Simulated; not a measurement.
# CuO: magnetic states, part 2 of 4

Aim: for CuO, compare magnetic states.

DFT r2SCAN, scalar-relativistic, plane waves, PAW.

## (3) Single point: moments −−−−++++

input.yaml

```yaml
crystal:
  lattice:
    - [3.833939426, 0.0, 5.0580666287]
    - [0.0, 3.423, 0.0]
    - [-5.534060574, 0.0, 5.0580666287]
  atoms:
    - { symbol: Cu, position: [0.125, 0.25, 0.875], spin: -1.0 }
    - { symbol: Cu, position: [0.625, 0.25, 0.375], spin: -1.0 }
    - { symbol: Cu, position: [0.375, 0.75, 0.625], spin: -1.0 }
    - { symbol: Cu, position: [0.875, 0.75, 0.125], spin: -1.0 }
    - { symbol: Cu, position: [0.375, 0.75, 0.125], spin: 1.0 }
    - { symbol: Cu, position: [0.875, 0.75, 0.625], spin: 1.0 }
    - { symbol: Cu, position: [0.125, 0.25, 0.375], spin: 1.0 }
    - { symbol: Cu, position: [0.625, 0.25, 0.875], spin: 1.0 }
    - { symbol: O, position: [0.125, 0.4184, 0.125] }
    - { symbol: O, position: [0.625, 0.4184, 0.625] }
    - { symbol: O, position: [0.375, 0.9184, 0.875] }
    - { symbol: O, position: [0.875, 0.9184, 0.375] }
    - { symbol: O, position: [0.375, 0.5816, 0.375] }
    - { symbol: O, position: [0.875, 0.5816, 0.875] }
    - { symbol: O, position: [0.125, 0.0816, 0.625] }
    - { symbol: O, position: [0.625, 0.0816, 0.125] }
magnetization:
  spin_polarized: true
scf:
  occupations: { method: gaussian, width: 0.02 }
output:
  forces: true
  stress: true
  populations: true
hamiltonian:
  xc: r2scan
kpoints:
  mp_grid: { grid: [3, 6, 3] }
```

On the command line:

```sh
$ dft run input.yaml --threads 4 --pin off --max-ram 12288MiB --backend cpu --events-out ev --progress --plain --runs-dir out
```

Log, cut to the lines that bear on the results:

```text
Warning: RAYON_NUM_THREADS=4 ignored (pool sized by the plan → 4); use --threads N
[...]
Pseudopotentials: kind: paw
Pseudopotential: Cu, paw, valence charge 19, recommended cutoff 500 eV (meta_gga), Cu.paw
Pseudopotential: O, paw, valence charge 6, recommended cutoff 500 eV (meta_gga), O.paw
Functional definition: r2SCAN
[...]
Crystal: 16 atoms, lattice volume = 162.195 Å³
[...]
     2     Cu     17.8939    -0.4894
     3     Cu     17.8939    -0.4894
     4     Cu     17.8939     0.4894
     5     Cu     17.8939     0.4894
     6     Cu     17.8939     0.4894
     7     Cu     17.8939     0.4894
     8      O      6.9867    -0.0000
     9      O      6.9867    -0.0000
    10      O      6.9867    -0.0000
    11      O      6.9867    -0.0000
    12      O      6.9867    -0.0000
    13      O      6.9867    -0.0000
    14      O      6.9867    -0.0000
    15      O      6.9867    -0.0000
  spilling = 0.004776 (of n_electrons = 200.000000)
```

Wall time 48 s (4 threads of Arm Neoverse V2, shared host); peak memory 1.7 GiB.

Site by site:

| atom | moment in the atom's sphere (μB) | Löwdin electrons |
| --- | --- | --- |
| Cu1 | -0.55 | 17.89 |
| Cu2 | -0.55 | 17.89 |
| Cu3 | -0.55 | 17.89 |
| Cu4 | -0.55 | 17.89 |
| Cu5 | 0.55 | 17.89 |
| Cu6 | 0.55 | 17.89 |
| Cu7 | 0.55 | 17.89 |
| Cu8 | 0.55 | 17.89 |
| O9 | 0.00 | 6.99 |
| O10 | 0.00 | 6.99 |
| O11 | 0.00 | 6.99 |
| O12 | 0.00 | 6.99 |
| O13 | 0.00 | 6.99 |
| O14 | 0.00 | 6.99 |
| O15 | 0.00 | 6.99 |
| O16 | 0.00 | 6.99 |

The Löwdin counts miss 0.95 of the 200 electrons, which the atomic orbitals do not span, so they are no charges.

## (4) Single point

input.yaml

```yaml
crystal:
  lattice:
    - [3.833939426, 0.0, 5.0580666287]
    - [0.0, 6.846, 0.0]
    - [-5.534060574, 0.0, 5.0580666287]
  atoms:
    - { symbol: Cu, position: [0.125, 0.125, 0.875], spin: -1.0 }
    - { symbol: Cu, position: [0.125, 0.625, 0.875], spin: -1.0 }
    - { symbol: Cu, position: [0.625, 0.125, 0.375], spin: -1.0 }
    - { symbol: Cu, position: [0.625, 0.625, 0.375], spin: -1.0 }
    - { symbol: Cu, position: [0.375, 0.375, 0.625], spin: -1.0 }
    - { symbol: Cu, position: [0.375, 0.875, 0.625], spin: -1.0 }
    - { symbol: Cu, position: [0.875, 0.375, 0.125], spin: -1.0 }
    - { symbol: Cu, position: [0.875, 0.875, 0.125], spin: -1.0 }
    - { symbol: Cu, position: [0.375, 0.375, 0.125], spin: 1.0 }
    - { symbol: Cu, position: [0.375, 0.875, 0.125], spin: -1.0 }
    - { symbol: Cu, position: [0.875, 0.375, 0.625], spin: 1.0 }
    - { symbol: Cu, position: [0.875, 0.875, 0.625], spin: -1.0 }
    - { symbol: Cu, position: [0.125, 0.125, 0.375], spin: 1.0 }
    - { symbol: Cu, position: [0.125, 0.625, 0.375], spin: 1.0 }
    - { symbol: Cu, position: [0.625, 0.125, 0.875], spin: 1.0 }
    - { symbol: Cu, position: [0.625, 0.625, 0.875], spin: 1.0 }
    - { symbol: O, position: [0.125, 0.2092, 0.125] }
    - { symbol: O, position: [0.125, 0.7092, 0.125] }
    - { symbol: O, position: [0.625, 0.2092, 0.625] }
    - { symbol: O, position: [0.625, 0.7092, 0.625] }
    - { symbol: O, position: [0.375, 0.4592, 0.875] }
    - { symbol: O, position: [0.375, 0.9592, 0.875] }
    - { symbol: O, position: [0.875, 0.4592, 0.375] }
    - { symbol: O, position: [0.875, 0.9592, 0.375] }
    - { symbol: O, position: [0.375, 0.2908, 0.375] }
    - { symbol: O, position: [0.375, 0.7908, 0.375] }
    - { symbol: O, position: [0.875, 0.2908, 0.875] }
    - { symbol: O, position: [0.875, 0.7908, 0.875] }
    - { symbol: O, position: [0.125, 0.0408, 0.625] }
    - { symbol: O, position: [0.125, 0.5408, 0.625] }
    - { symbol: O, position: [0.625, 0.0408, 0.125] }
    - { symbol: O, position: [0.625, 0.5408, 0.125] }
magnetization:
  spin_polarized: true
scf:
  occupations: { method: gaussian, width: 0.02 }
output:
  forces: true
  stress: true
  populations: true
hamiltonian:
  xc: r2scan
kpoints:
  mp_grid: { grid: [3, 3, 3] }
```

On the command line:

```sh
$ dft run input.yaml --threads 4 --pin off --max-ram 12288MiB --backend cpu --events-out ev --progress --plain --runs-dir out
```

Log:

```text
[... 62 lines left out ...]
SCF 1 converged in 28 iterations: F = -115178.951244 eV  dr2 = 8.47e-8
this state was not tested for a lower state beside it, because the mixer in use, unlike msr1, does not test its closes by its own steps (another_mixer; see scf.mixing.algorithm and scf.lower_state_search)
SCF converged after 28 iterations
Magnetization: -3.9999 μB (198.0001 up, 201.9999 down)
Absolute magnetization: 12.6708 μB (∫|ρ↑−ρ↓|, with the PAW one-centre terms)
Spin contamination: 4.4786 ħ² per cell (⟨S²⟩ above its minimum at these occupations)
Per-site moments (μB) at R_I (Å): [(-0.5580667865800806, 0.8047527440498596), (-0.5580667865800802, 0.8047527440498593), (-0.5580667865800805, 0.8047527440498596), (-0.5580667865800806, 0.8047527440498596), (-0.5661655674033614, 0.8047527440498596), (-0.6275864630814832, 0.8047527440498595), (-0.5661655674033614, 0.8047527440498596), (-0.6275864630814834, 0.8047527440498595), (0.5413768369554448, 0.8047527440498596), (-0.6387558088144806, 0.8047527440498595), (0.5413768369554449, 0.8047527440498596), (-0.6387558088144807, 0.8047527440498596), (0.5428462662518514, 0.8047527440498594), (0.5428462662518512, 0.8047527440498594), (0.5428462662518515, 0.8047527440498595), (0.5428462662518513, 0.8047527440498596), (-0.006412771545511557, 0.8047527440498596), (-0.17903448497189128, 0.8047527440498595), (-0.0064127715455114835, 0.8047527440498597), (-0.17903448497189112, 0.8047527440498595), (-0.0017860575527182578, 0.80475274404986), (-0.157154175066249, 0.8047527440498595), (-0.001786057552718167, 0.8047527440498599), (-0.15715417506624912, 0.8047527440498594), (-0.001786057552717688, 0.8047527440498596), (-0.15715417506624932, 0.8047527440498594), (-0.0017860575527175462, 0.8047527440498596), (-0.15715417506624932, 0.8047527440498593), (-0.17903448497189114, 0.8047527440498599), (-0.00641277154551234, 0.8047527440498596), (-0.179034484971891, 0.8047527440498599), (-0.006412771545512219, 0.8047527440498596)]
Free energy (F): -115178.951244 eV
Harris-Foulkes:  -115178.951244 eV  (|F-HF|=3.51e-8)
Internal energy: -115178.951237 eV  (E = F + TS)
E sigma→0 (E₀):  -115178.951241 eV
Entropy (-TS):   -0.000007 eV (-0.000 meV/atom)
Fermi energy:    12.099516 eV
--- Per-component energies (eV) ---
  E_band       = -7418.386126
  E_kinetic    = 7548.419073
  E_local      = -77360.517733  (includes V_loc(G=0)·N_el)
  E_nonlocal   = 7069.090380
  E_hartree    = 33531.476192
  E_xc         = -2495.226731
  E_vxc        = -3645.000877  (∫ρ·V_xc dr)
  E_paw        = -29356.394594  (= ΣΔE_a)
  E_vpaw       = -8335.498622  (= ΣTr[D̂ρ^β])
  E_aug_tail   = 0.019651  (compensation charges beyond the density's cutoff)
  E_vtau       = 242.150932  (kinetic-family band-sum trace: ∫τ·v_τ [+ j·A + Jᵃ·Aᵃ] dr)
  E_ewald      = -54110.488692
  E_core_change = -5.328782  (= ΣΔE_core)
  E_smearing   = -0.000007  (= −TS)
  E_closure    = -0.000000  (closes the sum)
  Σ components = -115178.951244   (vs F -115178.951244, Δ=0.00e0)
--- Forces (eV/Å), atoms counted from 1 ---
  atom   1  Cu     0.03616506    -0.05811556     0.00208589
  atom   2  Cu    -0.03616506     0.05811556    -0.00208589
  atom   3  Cu     0.03616506    -0.05811556     0.00208589
  atom   4  Cu    -0.03616506     0.05811556    -0.00208589
  atom   5  Cu     0.00000000     0.00000000     0.00000000
  atom   6  Cu     0.00000000     0.00000000     0.00000000
  atom   7  Cu     0.00000000     0.00000000     0.00000000
  atom   8  Cu     0.00000000     0.00000000     0.00000000
  atom   9  Cu     0.00000000     0.00000000     0.00000000
  atom  10  Cu     0.00000000     0.00000000     0.00000000
  atom  11  Cu     0.00000000     0.00000000     0.00000000
  atom  12  Cu     0.00000000     0.00000000     0.00000000
  atom  13  Cu     0.04359760     0.05150723    -0.00313986
  atom  14  Cu    -0.04359760    -0.05150723     0.00313986
  atom  15  Cu     0.04359760     0.05150723    -0.00313986
  atom  16  Cu    -0.04359760    -0.05150723     0.00313986
  atom  17  O     -0.03494928     0.15449865     0.04395512
  atom  18  O     -0.06723465    -0.00955963     0.07640404
  atom  19  O     -0.03494928     0.15449865     0.04395512
  atom  20  O     -0.06723465    -0.00955963     0.07640404
  atom  21  O      0.02068075     0.19032929     0.03917965
  atom  22  O      0.03496497     0.41593332     0.09732886
  atom  23  O      0.02068075     0.19032929     0.03917965
  atom  24  O      0.03496497     0.41593332     0.09732886
  atom  25  O     -0.02068075    -0.19032929    -0.03917965
  atom  26  O     -0.03496497    -0.41593332    -0.09732886
  atom  27  O     -0.02068075    -0.19032929    -0.03917965
  atom  28  O     -0.03496497    -0.41593332    -0.09732886
  atom  29  O      0.06723465     0.00955963    -0.07640404
  atom  30  O      0.03494928    -0.15449865    -0.04395512
  atom  31  O      0.06723465     0.00955963    -0.07640404
  atom  32  O      0.03494928    -0.15449865    -0.04395512
  max |Σ_I F_I| component: 4.16e-17 eV/Å
--- Stress (GPa, compression-positive) ---
       -2.071028      -0.005995       0.334970
       -0.006002       1.113892      -0.097741
        0.334931      -0.097765      -0.871317
  P = ⅓ Tr σ = -0.6095 GPa (-6.095 kbar)
--- Band table (eV; the first three rows and the last of 28) ---
  k-point 0 ↑: bands = ["-105.3039", "-105.3039", "-105.3039", "-105.3039", "-105.2767", "-105.2767", "-104.2465", "-104.2464", "-104.2443", "-104.2443", "-104.2443", "-104.2442", "-104.2235", "-104.2235", "-104.1574", "-104.1574", "-61.4609", "-61.4605", "-61.4603", "-61.4600", "-61.4345", "-61.4339", "-61.4315", "-61.4314", "-61.4304", "-61.4300", "-61.4047", "-61.4047", "-60.4306", "-60.4301", "-60.4298", "-60.4295", "-60.4042", "-60.4041", "-60.1350", "-60.1349", "-60.1126", "-60.1121", "-60.1042", "-60.1038", "-60.1033", "-60.1020", "-60.0988", "-60.0958", "-60.0958", "-60.0939", "-60.0921", "-60.0897", "-60.0763", "-60.0763", "-60.0716", "-60.0716", "-60.0716", "-60.0715", "-60.0505", "-60.0505", "-60.0462", "-60.0461", "-60.0357", "-60.0357", "-59.9885", "-59.9884", "-59.9793", "-59.9792", "-8.8111", "-8.0570", "-8.0254", "-7.9314", "-7.8953", "-7.8513", "-7.7574", "-7.6820", "-7.6360", "-7.5155", "-7.4998", "-7.4935", "-7.4568", "-7.3157", "-7.1939", "-7.0655", "3.7257", "4.4740", "4.5373", "4.6401", "4.9483", "4.9834", "5.1171", "5.2798", "5.5899", "5.6616", "5.7061", "5.7136", "5.7472", "5.7472", "5.8483", "5.8976", "5.9146", "5.9334", "5.9437", "5.9502", "6.1173", "6.2446", "6.2727", "6.3024", "6.5666", "6.5933", "6.6046", "6.6275", "6.7244", "6.8261", "6.8582", "6.9234", "6.9637", "7.3089", "7.3151", "7.3374", "7.5408", "7.5889", "7.7600", "7.7726", "8.0035", "8.0728", "8.1926", "8.3095", "8.3706", "8.4743", "8.5054", "8.5671", "8.7887", "8.8122", "8.8274", "8.8418", "8.8644", "8.8709", "8.9061", "8.9093", "8.9229", "8.9409", "8.9720", "9.0333", "9.0595", "9.0832", "9.0907", "9.1003", "9.1260", "9.1325", "9.1657", "9.1738", "9.1993", "9.2024", "9.2077", "9.2189", "9.2601", "9.2912", "9.2924", "9.3313", "9.3731", "9.3789", "9.4268", "9.4622", "9.4683", "9.4684", "9.5117", "9.5249", "9.5742", "9.5863", "9.6129", "9.6431", "9.6867", "9.7127", "9.7156", "9.7663", "9.7959", "9.8273", "9.8744", "9.8928", "9.9101", "9.9571", "9.9853", "9.9962", "10.0170", "10.0194", "10.0470", "10.0951", "10.0960", "10.1853", "10.2140", "10.2266", "10.2935", "10.3199", "10.4518", "10.5873", "10.9786", "10.9859", "11.2196", "11.2390", "11.4963", "11.6948", "12.4326", "12.4905", "12.5093", "12.7533", "13.1799", "13.2079", "13.2937", "13.5116", "13.5652", "13.9600", "14.1327", "15.7400", "17.5902", "17.6829", "17.7286", "17.8172", "17.9911", "18.0011", "18.0307", "18.0633", "18.6075", "18.7555", "18.7750", "19.0827", "19.1930", "19.6065", "20.7088", "20.7460", "20.8756", "20.9951", "21.2432", "21.3108", "22.0636", "22.0764", "22.5495", "22.5531", "22.8142", "22.8579", "22.9258", "23.0999", "23.1173", "23.8985", "24.4800", "24.4975", "25.0094", "25.0320", "25.3210", "25.6519", "25.6775", "25.8187", "25.8287", "26.0143"]
[... 3 lines left out ...]
--- Löwdin populations: 32 sites ---
  site symbol       q [e]    m [muB]
     0     Cu     17.8955    -0.4930
     1     Cu     17.8955    -0.4930
     2     Cu     17.8955    -0.4930
     3     Cu     17.8955    -0.4930
     4     Cu     17.8926    -0.5007
     5     Cu     17.8822    -0.5530
     6     Cu     17.8926    -0.5007
     7     Cu     17.8822    -0.5530
     8     Cu     17.8953     0.4830
     9     Cu     17.8906    -0.5558
    10     Cu     17.8953     0.4830
    11     Cu     17.8906    -0.5558
    12     Cu     17.8921     0.4861
    13     Cu     17.8921     0.4861
    14     Cu     17.8921     0.4861
    15     Cu     17.8921     0.4861
    16      O      6.9852    -0.0069
    17      O      6.9894    -0.2240
    18      O      6.9852    -0.0069
    19      O      6.9894    -0.2240
    20      O      6.9861    -0.0013
    21      O      6.9918    -0.1942
    22      O      6.9861    -0.0013
    23      O      6.9918    -0.1942
    24      O      6.9861    -0.0013
    25      O      6.9918    -0.1942
    26      O      6.9861    -0.0013
    27      O      6.9918    -0.1942
    28      O      6.9894    -0.2240
    29      O      6.9852    -0.0069
    30      O      6.9894    -0.2240
    31      O      6.9852    -0.0069
  spilling = 0.004796 (of n_electrons = 400.000000)
```

Wall time 3.3 min (4 threads of Arm Neoverse V2, shared host); peak memory 3.8 GiB.

Site by site:

| atom | moment in the atom's sphere (μB) | Löwdin electrons |
| --- | --- | --- |
| Cu1 | -0.56 | 17.90 |
| Cu2 | -0.56 | 17.90 |
| Cu3 | -0.56 | 17.90 |
| Cu4 | -0.56 | 17.90 |
| Cu5 | -0.57 | 17.89 |
| Cu6 | -0.63 | 17.88 |
| Cu7 | -0.57 | 17.89 |
| Cu8 | -0.63 | 17.88 |
| Cu9 | 0.54 | 17.90 |
| Cu10 | -0.64 | 17.89 |
| Cu11 | 0.54 | 17.90 |
| Cu12 | -0.64 | 17.89 |
| Cu13 | 0.54 | 17.89 |
| Cu14 | 0.54 | 17.89 |
| Cu15 | 0.54 | 17.89 |
| Cu16 | 0.54 | 17.89 |
| O17 | -0.01 | 6.99 |
| O18 | -0.18 | 6.99 |
| O19 | -0.01 | 6.99 |
| O20 | -0.18 | 6.99 |
| O21 | 0.00 | 6.99 |
| O22 | -0.16 | 6.99 |
| O23 | 0.00 | 6.99 |
| O24 | -0.16 | 6.99 |
| O25 | 0.00 | 6.99 |
| O26 | -0.16 | 6.99 |
| O27 | 0.00 | 6.99 |
| O28 | -0.16 | 6.99 |
| O29 | -0.18 | 6.99 |
| O30 | -0.01 | 6.99 |
| O31 | -0.18 | 6.99 |
| O32 | -0.01 | 6.99 |

The Löwdin counts miss 1.92 of the 400 electrons, which the atomic orbitals do not span, so they are no charges.

(Part 2 of 4 ends here.)
